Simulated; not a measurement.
# AgCl (Chlorargyrite): a phonon run

The task is a phonon run on AgCl (Chlorargyrite). The structure is shown as the input types it.

The COD entry's cell or inner coordinates are ideal or old and differ from later refinements, so a difference from it is no clean test against experiment.

Computed with an electronic-structure code (DFT, PBEsol, PAW with the program's default frozen-core files, scalar-relativistic; harmonic phonons by finite displacements, unless a step's input says otherwise).

1 further run of the same task is left out (set aside as unsound or not needed).

**1. The system as given**

It takes space group Fm-3m (No. 225, cubic). Conventional cell: a = 5.448 Å, b = 5.448 Å, c = 5.448 Å, α = 90.00°, β = 90.00°, γ = 90.00°. Ag (site symmetry m-3m) has 6 Cl at 2.72 Å as nearest neighbours. Cl (site symmetry m-3m) has 6 Ag at 2.72 Å as nearest neighbours.

As a file:

```xyz
2
Lattice="0.0000 2.7238 2.7238 2.7238 0.0000 2.7238 2.7238 2.7238 0.0000" Properties=species:S:1:pos:R:3 pbc="T T T"
Ag    0.0000    0.0000    0.0000
Cl    2.7238    2.7238    2.7238
```

**2. Input and run**

File input.yaml:

```yaml
crystal:
  lattice:
    - [0.0, 2.72375145129, 2.72375145129]
    - [2.72375145129, 0.0, 2.72375145129]
    - [2.72375145129, 2.72375145129, 0.0]
  atoms:
    - { symbol: Ag, position: [0.0, 0.0, 0.0] }
    - { symbol: Cl, position: [0.5, 0.5, 0.5] }
kpoints:
  mp_grid: { grid: [8, 8, 8] }
scf:
  Occupations: { method: fixed }
  max_iter: 50
hamiltonian:
  xc: pbesol
  pseudopotentials: { kind: paw }
phonons:
  qmesh: [2, 2, 2]
  qpath:
    path:
      - [0.0, 0.0, 0.0]
      - [0.5, 0.0, 0.5]
      - [0.625, 0.25, 0.625]
      - [0.375, 0.375, 0.75]
      - [0.0, 0.0, 0.0]
      - [0.5, 0.5, 0.5]
      - [0.5, 0.25, 0.75]
      - [0.5, 0.0, 0.5]
    npoints: 6
  temperatures: { t_min: 0, t_max: 1000, t_step: 100 }
  amplitude: 0.03
```

The run is started by

```sh
> dft run input.yaml --threads 1 --pin off --max-ram 3072MiB --backend cpu --events-out ev --progress --plain --runs-dir out
```

Log:

```text
Error: YAML parse error: error: line 12 column 3: unknown field `Occupations`, expected one of max_iter, algorithm, n_extra_bands, self_checks, convergence, lower_state_search, omitted_lower_state_checks, lower_solution_reach, mixing, occupations, eigensolver, initial_density, exx
  --> <input>:12:3
   |
10 |   mp_grid: { grid: [8, 8, 8] }
11 | scf:
12 |   Occupations: { method: fixed }
   |   ^ unknown field `Occupations`, expected one of max_iter, algorithm, n_extra_bands, self_checks, convergence, lower_state_search, omitted_lower_state_checks, lower_solution_reach, mixing, occupations, eigensolver, initial_density, exx
13 |   max_iter: 50
14 | hamiltonian:
   |
```

Wall time 0.02 s (1 thread of AMD EPYC 9R45 (Zen 5), shared host); peak memory 0.027 GiB.

**3. Reading the log**

Nothing was computed: the input was turned down at the start. It says: «line 12 column 3: unknown field `Occupations`, expected one of max_iter, algorithm, n_extra_bands, self_checks, convergence, ...»

A key is misspelt, and the program accepts no key that it doesn't know.

The cure: correct the name of the key.

**4. Results**

| quantity | value |
| --- | --- |
| ending | refused |
| cause | a misspelt key |

Nothing from this run should be quoted.
